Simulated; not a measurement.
**GaP at fixed geometry**

Aim: for GaP, a structure type of another compound, with these elements put in, find whether it is a metal or has a gap, how the charge is shared and how far the cell is from equilibrium. The atoms and the cell stay fixed.

Method: DFT, PBE, no spin polarisation, plane waves, PAW.

**1. The system as given**

The structure is cubic, space group F-43m (No. 216). Conventional cell: a = 5.490 Å, b = 5.490 Å, c = 5.490 Å, α = 90.00°, β = 90.00°, γ = 90.00°. Around Ga (site symmetry -43m) lie 4 P at 2.38 Å. P (site symmetry -43m) has 4 Ga at 2.38 Å as nearest neighbours.

The coordinates stand in the input below.

The run starts from a saved solution of this cell (checkpoint.read), perhaps found on another mesh.

**2. The run**

input.yaml reads:

```yaml
crystal:
  lattice:
    - [0.0, 2.74514, 2.74514]
    - [2.74514, 0.0, 2.74514]
    - [2.74514, 2.74514, 0.0]
  atoms:
    - { symbol: Ga, position: [0.0, 0.0, 0.0] }
    - { symbol: P, position: [0.25, 0.25, 0.25] }
  symmetry: { tolerance: 0.0003 }
kpoints:
  mp_grid: { grid: [8, 8, 8], shift: [0, 0, 0] }
  band_path:
    path:
      - [0.0, 0.0, 0.0]
      - [-0.5, -0.5, 0.0]
      - [-0.375, -0.375, 0.25]
      - [-0.375, 0.0, 0.375]
      - [0.0, 0.0, 0.0]
      - [0.0, 0.0, 0.5]
      - [-0.5, -0.25, 0.25]
      - [-0.5, -0.5, 0.0]
    npoints: 8
magnetization:
  spin_polarized: false
scf:
  occupations: { method: fermi_dirac }
  lower_state_search: "off"
  max_iter: 200
hamiltonian:
  pseudopotentials: { kind: paw }
  xc: pbe
basis:
  ecutwfc: 420
  fft_grid_basis: typed
output:
  forces: true
  stress: true
  eigenvalues: true
  bader: true
  populations: true
  elf: true
  write_potential: true
  volumetric_format: npy
  dos:
    e_range: [-12, 8]
    de: 0.05
    projected: { site_lists: { Ga: [Ga], P: [P] } }
checkpoint:
  read: saved_state
```

**Question.** What will these runs give? Wanted: largest force; pressure; gap; least direct gap; Bader charges.

**Answer**, as computed:

| quantity | value |
| --- | --- |
| largest force | 0.000 eV/Å |
| pressure | 0.7 GPa |
| formation energy (elements from separate runs) | -0.43 eV/atom |
| gap (mesh and path) | 1.61 eV, indirect |
| least direct gap | 1.65 eV |
| Bader charges | Ga +0.84, P -0.84 e |

**Reading.** There is a gap of 1.61 eV, with the least direct gap at 1.65 eV; within 0.7 eV of the edges the states project mainly on P p (80 %) and Ga p (18 %) below and Ga p (33 %), Ga s (22 %) and P s (17 %) above. Gaps from semilocal functionals tend to lie below the measured ones. Set against separate runs on the elements (alpha-Ga (Cmce), P black phosphorus), it forms at -0.43 eV per atom, which says nothing yet of rival compounds. By Bader's partition Ga gives up most (+0.84 e) and P takes most (-0.84 e). The pressure of 0.7 GPa says the cell is too small.

A measured gap of GaP is 2.34 eV (indirect; 10 K; quoted in “Stacking defects in GaP nanowires: Electronic structure and optical properties”, 2018, arxiv:1810.01194); the calculated 1.61 eV misses it by -31.3 %. The calculation is for zero temperature, without spin-orbit coupling, at a pressure of 0.7 GPa, and reads a Kohn-Sham gap on the points sampled.

**Sources of the measured values.**

“Stacking defects in GaP nanowires: Electronic structure and optical properties”, 2018, arxiv:1810.01194 quotes, for a bulk crystal of GaP at 10 K: band gap 2.34 eV (indirect).

The run behind this (2 atoms in its input) took 18 s of wall time on one thread (processor not recorded). The program was a development build.
